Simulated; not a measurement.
**C2H6AgN: one molecule under many settings**

How do the results and run time of C2H6AgN respond when the settings are drawn wide?

The runs use an electronic-structure code, Gaussian basis; the settings change from run to run.

## 1. The molecule

The structure was relaxed beforehand with PBE0-D4 in a triple-zeta def2 set. Ag takes a core potential in def2 sets; no spin-orbit term is included.

SMILES `C[N](C)[Ag]`, 10 atoms, charge 0, spin multiplicity 1.

Atoms are counted from 1 here; the program's logs count them from 0.

Bond lengths: C1–N2 1.441 Å, C1–H5 1.092 Å, C1–H6 1.104 Å, C1–H7 1.104 Å, N2–C3 1.441 Å, N2–Ag4 2.063 Å, C3–H8 1.092 Å, C3–H9 1.104 Å, C3–H10 1.104 Å. Angles: N2–C1–H5 111.0°, N2–C1–H6 115.0°, N2–C1–H7 108.9°, H5–C1–H6 108.1°, H5–C1–H7 107.4°, H6–C1–H7 106.2°, C1–N2–C3 110.0°, C1–N2–Ag4 113.9°, C3–N2–Ag4 113.9°, N2–C3–H8 111.0°, N2–C3–H9 115.0°, N2–C3–H10 108.9°, H8–C3–H9 108.1°, H8–C3–H10 107.4°, H9–C3–H10 106.2°.

Geometry (Å):

| atom | x (Å) | y (Å) | z (Å) |
| --- | --- | --- | --- |
| C1 | -0.1598 | 1.0395 | -0.5649 |
| N2 | -0.3172 | -0.3878 | -0.4432 |
| C3 | 0.5738 | -0.8977 | 0.5682 |
| Ag4 | -2.2748 | -0.9971 | -0.2173 |
| H5 | -0.8152 | 1.4402 | -1.3417 |
| H6 | -0.3402 | 1.6091 | 0.3638 |
| H7 | 0.8796 | 1.2606 | -0.8642 |
| H8 | 0.4809 | -1.9824 | 0.6601 |
| H9 | 0.4417 | -0.4557 | 1.5715 |
| H10 | 1.6145 | -0.6800 | 0.2709 |

## 2. PBE0-DH/x2c-TZVPPall

This run has multiplicity 3, a grid of angular degree 23, finite nuclei, relativity set to scalar, the search for lower states set to light.

Input file in.yaml:

```yaml
crystal:
  periodic: [false, false, false]
  atoms:
    - {symbol: C, position_ang: [-0.159838, 1.039463, -0.564947]}
    - {symbol: N, position_ang: [-0.317171, -0.387792, -0.443174]}
    - {symbol: C, position_ang: [0.573793, -0.897732, 0.568153]}
    - {symbol: Ag, position_ang: [-2.274837, -0.997088, -0.217347]}
    - {symbol: H, position_ang: [-0.815237, 1.440157, -1.341734]}
    - {symbol: H, position_ang: [-0.340233, 1.609127, 0.363758]}
    - {symbol: H, position_ang: [0.879584, 1.260616, -0.864237]}
    - {symbol: H, position_ang: [0.480918, -1.982360, 0.660127]}
    - {symbol: H, position_ang: [0.441696, -0.455675, 1.571491]}
    - {symbol: H, position_ang: [1.614527, -0.680015, 0.270910]}
basis:
  gaussian: {orbitals: x2c-TZVPPall, final_grid: {core_spheres: 8, valence_spheres: 7, degree: 23}, nuclear_model: gaussian}
magnetization: {spin_polarized: true, initial_magnetization: 2}
hamiltonian: {xc: {name: PBE0-DH}, pseudopotentials: {relativity: scalar}}
scf: {lower_state_search: light}
output: {forces: true}
```

The run is started by

```bash
dft run in.yaml --threads 4 --pin off --events-out ev --progress --plain --max-ram 10444MiB
```

The program printed (excerpt; [...] marks lines left out):

```text
Functional definition: PBE0-DH
  name "PBE0-DH"
  cite "Brémond & Adamo, J. Chem. Phys. 135, 024106 (2011) doi:10.1063/1.3604569"
  cite "Perdew, Burke & Ernzerhof, Phys. Rev. Lett. 77, 3865 (1996) doi:10.1103/PhysRevLett.77.3865"
[...]
1573 factors; integrals over basis functions are off by at most 1.0e-3 eV
[...]
mean field -148279.80878942 eV, -5449.1824653468 hartree, gradient 5.8e-6 eV, S^2 2.011438; 0 other end points of the search recorded, 0 dependent functions left out
17 core orbitals not correlated: weight in the atoms' cores, before any rotation towards them, 1.000 or more for the frozen orbitals, at most 0.000 for the correlated occupied ones
reference -148279.80881015 eV, -5449.1824661087 hartree; 20, 18 occupied and 219, 221 virtual orbitals, 1573 factors
second order -40.08128353 eV of doubles, -0.00000000 eV of singles
[...]
Total energy: -148284.81897059 eV, -5449.3665861089 hartree
Relativity: scalar
Atom 0 at    -0.159838     1.039463    -0.564947 Å, force     0.428216     0.215103    -0.743663 eV/Å
Atom 1 at    -0.317171    -0.387792    -0.443174 Å, force     1.173554     1.197893     1.288111 eV/Å
Atom 2 at     0.573793    -0.897732     0.568153 Å, force     0.677035    -0.441804    -0.359483 eV/Å
Atom 3 at    -2.274837    -0.997088    -0.217347 Å, force    -1.496272    -0.578733    -0.020656 eV/Å
Atom 4 at    -0.815237     1.440157    -1.341734 Å, force     0.060104    -0.146887     0.186705 eV/Å
Atom 5 at    -0.340233     1.609127     0.363758 Å, force    -0.025070    -0.529854    -0.111520 eV/Å
Atom 6 at     0.879584     1.260616    -0.864237 Å, force    -0.247943     0.009579     0.118098 eV/Å
Atom 7 at     0.480918    -1.982360     0.660127 Å, force    -0.082069     0.228561    -0.032856 eV/Å
Atom 8 at     0.441696    -0.455675     1.571491 Å, force    -0.257152     0.082896    -0.469911 eV/Å
Atom 9 at     1.614527    -0.680015     0.270910 Å, force    -0.230402    -0.036755     0.145174 eV/Å
Dipole moment:     0.924976     0.403201     0.090448 e Å
```

Wall time 16 s (4 threads of Intel Xeon 6975P-C, shared host); peak memory 1.4 GiB.

Largest force 2.115 eV/Å, dipole 4.87 D, ⟨S²⟩ 2.011.

## 3. rPW86-PBE/def2-SVPD

This run has a point charge of 1.00 e beside it.

Changes to in.yaml since step 2:

```diff
@@ -14,6 +14,3 @@
 basis:
-  gaussian: {orbitals: x2c-TZVPPall, final_grid: {core_spheres: 8, valence_spheres: 7, degree: 23}, nuclear_model: gaussian}
-magnetization: {spin_polarized: true, initial_magnetization: 2}
-hamiltonian: {xc: {name: PBE0-DH}, pseudopotentials: {relativity: scalar}}
-scf: {lower_state_search: light}
-output: {forces: true}
+  gaussian: {orbitals: def2-SVPD, point_charges: [{charge: 1.00, position_ang: [4.633, -0.070, -0.571]}]}
+hamiltonian: {xc: {name: rPW86-PBE}}
```

Same command.

The program printed:

```text
Functional definition: rPW86-PBE
  name "rPW86-PBE"
  cite "Murray, Lee & Langreth, J. Chem. Theory Comput. 5, 2754 (2009) doi:10.1021/ct900365q"
  cite "Perdew, Burke & Ernzerhof, Phys. Rev. Lett. 77, 3865 (1996) doi:10.1103/PhysRevLett.77.3865"
  parent pbe
  exchange = rpw86_x
  correlation = pbe_c
1177 factors; their error is unknown
mean field evaluation 1: about -7655.2772 eV, gradient 7.6e1 eV
mean field evaluation 2: about -7503.9349 eV, gradient 2.2e2 eV
mean field evaluation 4: about -7664.4587 eV, gradient 4.9e1 eV
mean field evaluation 8: about -7670.5926 eV, gradient 2.3e-1 eV
mean field evaluation 16: about -7670.5279 eV, gradient 3.1e-3 eV
mean field -7670.52792818 eV, -281.8867020900 hartree, gradient 4.6e-5 eV, S^2 0.000000; 1 other end points of the search recorded, 0 dependent functions left out
reference -7670.52805126 eV, -281.8867066131 hartree; 22, 22 occupied and 120, 120 virtual orbitals, 1177 factors
Total energy: -7670.52805126 eV, -281.8867066131 hartree
```

It took 1.9 s on 4 threads of Intel Xeon 6975P-C, shared host.

## 4. wB97/STO-3G

Set apart from the defaults: charge +1, multiplicity 2, finite nuclei, a point charge of 2.00 e beside it.

Changes to in.yaml since step 3:

```diff
@@ -14,3 +14,6 @@
 basis:
-  gaussian: {orbitals: def2-SVPD, point_charges: [{charge: 1.00, position_ang: [4.633, -0.070, -0.571]}]}
-hamiltonian: {xc: {name: rPW86-PBE}}
+  gaussian: {orbitals: STO-3G, nuclear_model: gaussian, point_charges: [{charge: 2.00, position_ang: [5.221, -0.653, 0.605]}]}
+total_charge: 1
+magnetization: {spin_polarized: true, initial_magnetization: 1}
+hamiltonian: {xc: {name: wB97}}
+output: {forces: true}
```

Launched as before.

The program printed (excerpt; [...] marks lines left out):

```text
Functional definition: wB97
  name "wB97"
  cite "Chai & Head-Gordon, J. Chem. Phys. 128, 084106 (2008) doi:10.1063/1.2834918"
  cite "Becke, J. Chem. Phys. 107, 8554 (1997) doi:10.1063/1.475007"
[...]
  # The coefficients of nought are those of the uniform gas.
[...]
      + integral(e_c_pw_opposite_spin*poly(b97_u_opposite, 1, cos1, cos2, cos3, cos4))
629 factors; integrals over basis functions are off by at most 2.6e-4 eV
197 factors; integrals over basis functions are off by at most 1.1e-4 eV
[...]
mean field -143710.74468703 eV, -5281.2724566069 hartree, gradient 1.4e-6 eV, S^2 0.781249; 6 other end points of the search recorded, 0 dependent functions left out
[...]
reference -143710.74467979 eV, -5281.2724563410 hartree; 36, 35 occupied and 12, 13 virtual orbitals, 629 factors
Total energy: -143710.74467979 eV, -5281.2724563410 hartree
Atom 0 at    -0.159838     1.039463    -0.564947 Å, force     0.894419     2.443941    -0.731168 eV/Å
Atom 1 at    -0.317171    -0.387792    -0.443174 Å, force    -7.135654    -2.613411     0.566607 eV/Å
Atom 2 at     0.573793    -0.897732     0.568153 Å, force     2.016826    -0.942722     1.180310 eV/Å
Atom 3 at    -2.274837    -0.997088    -0.217347 Å, force     4.180794     1.206261    -0.966481 eV/Å
Atom 4 at    -0.815237     1.440157    -1.341734 Å, force    -0.213573     0.141394    -0.277401 eV/Å
Atom 5 at    -0.340233     1.609127     0.363758 Å, force    -0.123955    -0.165945     0.229729 eV/Å
Atom 6 at     0.879584     1.260616    -0.864237 Å, force     0.050210     0.119537    -0.096911 eV/Å
Atom 7 at     0.480918    -1.982360     0.660127 Å, force    -0.058185    -0.402780     0.046864 eV/Å
Atom 8 at     0.441696    -0.455675     1.571491 Å, force    -0.238831     0.189311     0.058742 eV/Å
Atom 9 at     1.614527    -0.680015     0.270910 Å, force     0.154828     0.036910    -0.037781 eV/Å
Dipole moment:    -1.108405    -0.201386     0.137593 e Å
```

It took 7 s on 4 threads of Intel Xeon 6975P-C, shared host.

Largest force 7.620 eV/Å, ⟨S²⟩ 0.781.

## 5. SPW92/def2-TZVP

Options: coordinates scaled by 1.05, high accuracy, the search for lower states set to off.

Input file in.yaml:

```yaml
crystal:
  periodic: [false, false, false]
  atoms:
    - {symbol: C, position_ang: [-0.167830, 1.091436, -0.593194]}
    - {symbol: N, position_ang: [-0.333030, -0.407182, -0.465333]}
    - {symbol: C, position_ang: [0.602483, -0.942619, 0.596560]}
    - {symbol: Ag, position_ang: [-2.388579, -1.046942, -0.228214]}
    - {symbol: H, position_ang: [-0.855998, 1.512165, -1.408821]}
    - {symbol: H, position_ang: [-0.357244, 1.689584, 0.381946]}
    - {symbol: H, position_ang: [0.923563, 1.323647, -0.907449]}
    - {symbol: H, position_ang: [0.504964, -2.081478, 0.693134]}
    - {symbol: H, position_ang: [0.463780, -0.478459, 1.650065]}
    - {symbol: H, position_ang: [1.695253, -0.714016, 0.284455]}
basis:
  gaussian: {orbitals: def2-TZVP}
hamiltonian: {xc: {name: SPW92}}
accuracy: high
scf: {lower_state_search: off}
output: {forces: true}
```

The command is unchanged.

The program printed (excerpt; [...] marks lines left out):

```text
Functional definition: SPW92
  name "SPW92"
  cite "Dirac, Proc. Camb. Phil. Soc. 26, 376 (1930) doi:10.1017/S0305004100016108"
  cite "Slater, Phys. Rev. 81, 385 (1951) doi:10.1103/PhysRev.81.385"
  cite "Perdew & Wang, Phys. Rev. B 45, 13244 (1992) doi:10.1103/PhysRevB.45.13244"
[...]
3319 factors; integrals over basis functions are off by at most 3.9e-9 eV
[...]
mean field -7621.57506814 eV, -280.0877176650 hartree, gradient 2.8e-8 eV, S^2 0.000000; 0 other end points of the search recorded, 0 dependent functions left out
[...]
reference -7621.57507250 eV, -280.0877178252 hartree; 22, 22 occupied and 147, 147 virtual orbitals, 3319 factors
Total energy: -7621.57507250 eV, -280.0877178252 hartree
Atom 0 at    -0.167830     1.091436    -0.593194 Å, force    -0.092209    -0.609056     0.270289 eV/Å
Atom 1 at    -0.333030    -0.407182    -0.465333 Å, force     0.609969     0.811763     0.992871 eV/Å
Atom 2 at     0.602483    -0.942619     0.596560 Å, force    -0.465556     0.376745    -0.306328 eV/Å
Atom 3 at    -2.388579    -1.046942    -0.228214 Å, force     1.336878     0.488510    -0.030393 eV/Å
Atom 4 at    -0.855998     1.512165    -1.408821 Å, force     0.724582    -0.618133     0.921303 eV/Å
Atom 5 at    -0.357244     1.689584     0.381946 Å, force     0.217478    -0.711147    -1.044521 eV/Å
Atom 6 at     0.923563     1.323647    -0.907449 Å, force    -1.175837    -0.421396     0.371667 eV/Å
Atom 7 at     0.504964    -2.081478     0.693134 Å, force    -0.005255     1.309011    -0.205871 eV/Å
Atom 8 at     0.463780    -0.478459     1.650065 Å, force     0.124424    -0.465350    -1.188277 eV/Å
Atom 9 at     1.695253    -0.714016     0.284455 Å, force    -1.274474    -0.160946     0.219261 eV/Å
Dipole moment:    -0.253796    -0.030901     0.111490 e Å
Checks for a lower state left out: stability, starts, cluster_reference, orbital_swaps, neighbouring_geometries, increment
```

It took 3.3 s on 4 threads of Intel Xeon 6975P-C, shared host; peak memory 0.6 GiB.

Largest force 1.424 eV/Å, dipole 1.34 D.

## 6. B3LYP/STO-3G

This run has charge -1, multiplicity 2, restricted open-shell orbitals, D4 dispersion, high accuracy.

Input file in.yaml:

```yaml
crystal:
  periodic: [false, false, false]
  atoms:
    - {symbol: C, position_ang: [-0.159838, 1.039463, -0.564947]}
    - {symbol: N, position_ang: [-0.317171, -0.387792, -0.443174]}
    - {symbol: C, position_ang: [0.573793, -0.897732, 0.568153]}
    - {symbol: Ag, position_ang: [-2.274837, -0.997088, -0.217347]}
    - {symbol: H, position_ang: [-0.815237, 1.440157, -1.341734]}
    - {symbol: H, position_ang: [-0.340233, 1.609127, 0.363758]}
    - {symbol: H, position_ang: [0.879584, 1.260616, -0.864237]}
    - {symbol: H, position_ang: [0.480918, -1.982360, 0.660127]}
    - {symbol: H, position_ang: [0.441696, -0.455675, 1.571491]}
    - {symbol: H, position_ang: [1.614527, -0.680015, 0.270910]}
basis:
  gaussian: {orbitals: STO-3G}
total_charge: -1
magnetization: {spin_polarized: false, initial_magnetization: 1}
hamiltonian: {xc: {name: B3LYP}, dispersion: d4}
accuracy: high
```

Same command.

The program printed (excerpt; [...] marks lines left out):

```text
Functional definition: B3LYP
  name "B3LYP"
  cite "Stephens, Devlin, Chabalowski & Frisch, J. Phys. Chem. 98, 11623 (1994) doi:10.1021/j100096a001"
  cite "Becke, Phys. Rev. A 38, 3098 (1988) doi:10.1103/PhysRevA.38.3098"
  cite "Lee, Yang & Parr, Phys. Rev. B 37, 785 (1988) doi:10.1103/PhysRevB.37.785"
  cite "Vosko, Wilk & Nusair, Can. J. Phys. 58, 1200 (1980) doi:10.1139/p80-159"
[...]
997 factors; integrals over basis functions are off by at most 4.2e-9 eV
[...]
mean field -143709.99044589 eV, -5281.2447387563 hartree, gradient 8.5e-8 eV, S^2 0.750000; 6 other end points of the search recorded, 0 dependent functions left out
reference -143709.99047977 eV, -5281.2447400014 hartree; 37, 36 occupied and 11, 12 virtual orbitals, 997 factors
Total energy: -143710.39590548 eV, -5281.2596391214 hartree
```

Run time: 7 s. Hardware: 4 threads of Intel Xeon 6975P-C, shared host.

## 7. SPW92/def2-TZVP

Set apart from the defaults: multiplicity 3, restricted open-shell orbitals, relativity set to scalar, high accuracy.

Changes to in.yaml since step 6:

```diff
@@ -14,6 +14,6 @@
 basis:
-  gaussian: {orbitals: STO-3G}
-total_charge: -1
-magnetization: {spin_polarized: false, initial_magnetization: 1}
-hamiltonian: {xc: {name: B3LYP}, dispersion: d4}
+  gaussian: {orbitals: def2-TZVP}
+magnetization: {spin_polarized: false, initial_magnetization: 2}
+hamiltonian: {xc: {name: SPW92}, pseudopotentials: {relativity: scalar}}
 accuracy: high
+output: {forces: true}
```

The command is unchanged.

The program printed (excerpt; [...] marks lines left out):

```text
Functional definition: SPW92
  name "SPW92"
  cite "Dirac, Proc. Camb. Phil. Soc. 26, 376 (1930) doi:10.1017/S0305004100016108"
  cite "Slater, Phys. Rev. 81, 385 (1951) doi:10.1103/PhysRev.81.385"
  cite "Perdew & Wang, Phys. Rev. B 45, 13244 (1992) doi:10.1103/PhysRevB.45.13244"
[...]
3308 factors; integrals over basis functions are off by at most 3.8e-9 eV
[...]
mean field -7622.23623139 eV, -280.1120149663 hartree, gradient 2.6e-8 eV, S^2 2.000000; 2 other end points of the search recorded, 0 dependent functions left out
[...]
reference -7622.23623537 eV, -280.1120151127 hartree; 23, 21 occupied and 146, 148 virtual orbitals, 3308 factors
Total energy: -7622.23623537 eV, -280.1120151127 hartree
Relativity: scalar
Atom 0 at    -0.159838     1.039463    -0.564947 Å, force     0.159373    -0.756337    -0.678828 eV/Å
Atom 1 at    -0.317171    -0.387792    -0.443174 Å, force     0.589236     1.096696     1.493428 eV/Å
Atom 2 at     0.573793    -0.897732     0.568153 Å, force    -0.054532    -0.191405    -1.009327 eV/Å
Atom 3 at    -2.274837    -0.997088    -0.217347 Å, force    -0.534632    -0.261680    -0.101231 eV/Å
Atom 4 at    -0.815237     1.440157    -1.341734 Å, force    -0.235037     0.048089    -0.169923 eV/Å
Atom 5 at    -0.340233     1.609127     0.363758 Å, force    -0.072727    -0.183572     0.346185 eV/Å
Atom 6 at     0.879584     1.260616    -0.864237 Å, force     0.248489     0.137881     0.003259 eV/Å
Atom 7 at     0.480918    -1.982360     0.660127 Å, force    -0.114448    -0.270277     0.016328 eV/Å
Atom 8 at     0.441696    -0.455675     1.571491 Å, force    -0.255558     0.299098     0.063881 eV/Å
Atom 9 at     1.614527    -0.680015     0.270910 Å, force     0.269836     0.081507     0.036227 eV/Å
Dipole moment:     0.765921     0.362084     0.123133 e Å
```

It took 6 s on 4 threads of Intel Xeon 6975P-C, shared host; peak memory 0.89 GiB.

Largest force 1.944 eV/Å, dipole 4.11 D.

## 8. PBE0/def2-TZVP

Changes to in.yaml since step 7:

```diff
@@ -15,5 +15,2 @@
   gaussian: {orbitals: def2-TZVP}
-magnetization: {spin_polarized: false, initial_magnetization: 2}
-hamiltonian: {xc: {name: SPW92}, pseudopotentials: {relativity: scalar}}
-accuracy: high
-output: {forces: true}
+hamiltonian: {xc: {name: PBE0}}
```

The command is unchanged.

The program printed:

```text
Functional definition: PBE0
  name "PBE0"
  cite "Adamo & Barone, J. Chem. Phys. 110, 6158 (1999) doi:10.1063/1.478522"
  cite "Perdew, Burke & Ernzerhof, Phys. Rev. Lett. 77, 3865 (1996) doi:10.1103/PhysRevLett.77.3865"
  parent pbe
  parameter a = 0.25
  parameter kappa = 0.804
  parameter beta = 0.06672455060314922
  exchange = (1 - a)*pbe_x(kappa = kappa, mu = beta*pi^2/3) + a*exact_x
  correlation = pbe_c(beta = beta)
1165 factors; their error is unknown
mean field evaluation 1: about -7645.4476 eV, gradient 7.1e1 eV
mean field evaluation 2: about -7574.5750 eV, gradient 1.7e2 eV
mean field evaluation 4: about -7656.8749 eV, gradient 1.2e1 eV
mean field evaluation 8: about -7657.1114 eV, gradient 1.3e-1 eV
mean field evaluation 16: about -7657.1248 eV, gradient 5.6e-4 eV
mean field -7657.12481483 eV, -281.3941467593 hartree, gradient 2.8e-5 eV, S^2 0.000000; 0 other end points of the search recorded, 0 dependent functions left out
reference -7657.12485269 eV, -281.3941481507 hartree; 22, 22 occupied and 147, 147 virtual orbitals, 1165 factors
Total energy: -7657.12485269 eV, -281.3941481507 hartree
```

Wall time 0.95 s (4 threads of Intel Xeon 6975P-C, shared host).

## 9. r2SCAN0/def2-SVP

This run has charge -1, multiplicity 2, high accuracy.

Changes to in.yaml since step 8:

```diff
@@ -14,3 +14,7 @@
 basis:
-  gaussian: {orbitals: def2-TZVP}
-hamiltonian: {xc: {name: PBE0}}
+  gaussian: {orbitals: def2-SVP}
+total_charge: -1
+magnetization: {spin_polarized: true, initial_magnetization: 1}
+hamiltonian: {xc: {name: r2SCAN0}}
+accuracy: high
+output: {forces: true}
```

Launched as before.

The program printed (excerpt; [...] marks lines left out):

```text
Functional definition: r2SCAN0
  name "r2SCAN0"
  cite "Bursch, Neugebauer, Ehlert & Grimme, J. Chem. Phys. 156, 134105 (2022) doi:10.1063/5.0086040"
  cite "Furness, Kaplan, Ning, Perdew & Sun, J. Phys. Chem. Lett. 11, 8208 (2020) doi:10.1021/acs.jpclett.0c02405"
  cite "Furness, Kaplan, Ning, Perdew & Sun, J. Phys. Chem. Lett. 11, 9248 (2020) doi:10.1021/acs.jpclett.0c03077"
  parent r2scan
[...]
2543 factors; integrals over basis functions are off by at most 3.4e-9 eV
[...]
mean field -7655.03216766 eV, -281.3172433943 hartree, gradient 9.4e-8 eV, S^2 0.755846; 0 other end points of the search recorded, 0 dependent functions left out
[...]
reference -7655.03217455 eV, -281.3172436475 hartree; 23, 22 occupied and 80, 81 virtual orbitals, 2543 factors
Total energy: -7655.03217455 eV, -281.3172436475 hartree
Atom 0 at    -0.159838     1.039463    -0.564947 Å, force     0.204464    -1.238292    -0.039720 eV/Å
Atom 1 at    -0.317171    -0.387792    -0.443174 Å, force     0.568180     0.464595     0.426389 eV/Å
Atom 2 at     0.573793    -0.897732     0.568153 Å, force    -0.454497     0.501771    -1.057548 eV/Å
Atom 3 at    -2.274837    -0.997088    -0.217347 Å, force    -0.970044    -0.360191     0.012263 eV/Å
Atom 4 at    -0.815237     1.440157    -1.341734 Å, force    -0.165764     0.111718    -0.124180 eV/Å
Atom 5 at    -0.340233     1.609127     0.363758 Å, force    -0.065849     0.278000     0.285823 eV/Å
Atom 6 at     0.879584     1.260616    -0.864237 Å, force     0.387240     0.376099    -0.095416 eV/Å
Atom 7 at     0.480918    -1.982360     0.660127 Å, force    -0.039750    -0.220976     0.070447 eV/Å
Atom 8 at     0.441696    -0.455675     1.571491 Å, force     0.003343     0.095232     0.392743 eV/Å
Atom 9 at     1.614527    -0.680015     0.270910 Å, force     0.532679    -0.007956     0.129199 eV/Å
Dipole moment:     0.446342     0.220697     0.088325 e Å
```

It took 8 s on 4 threads of Intel Xeon 6975P-C, shared host; peak memory 0.88 GiB.

Largest force 1.256 eV/Å, ⟨S²⟩ 0.756.

## 10. The runs in one table

| level | charge | multiplicity | geometry | functions | energy (eV) | time |
| --- | --- | --- | --- | --- | --- | --- |
| PBE0-DH/x2c-TZVPPall | 0 | 3 | relaxed | 256 | -148284.819 | 16 s |
| rPW86-PBE/def2-SVPD | 0 | 1 | relaxed, point charge | 142 | -7670.528 | 1.9 s |
| wB97/STO-3G | 1 | 2 | relaxed, point charge | 48 | -143710.745 | 7 s |
| SPW92/def2-TZVP | 0 | 1 | scaled | 169 | -7621.575 | 3.3 s |
| B3LYP/STO-3G | -1 | 2 | relaxed | 48 | -143710.396 | 7 s |
| SPW92/def2-TZVP | 0 | 3 | relaxed | 169 | -7622.236 | 6 s |
| PBE0/def2-TZVP | 0 | 1 | relaxed | 169 | -7657.125 | 0.95 s |
| r2SCAN0/def2-SVP | -1 | 2 | relaxed | 103 | -7655.032 | 8 s |

## 11. Outcome

| quantity | value |
| --- | --- |
| runs | 8 |
| quickest | PBE0/def2-TZVP, 0.95 s |
| slowest | PBE0-DH/x2c-TZVPPall, 16 s |

What this shows: The runs differ in state or geometry as well as level, so their energies can't be set against each other. PBE0-DH/x2c-TZVPPall took 17 times as long as PBE0/def2-TZVP. The jobs differ in tasks and options as well as level.
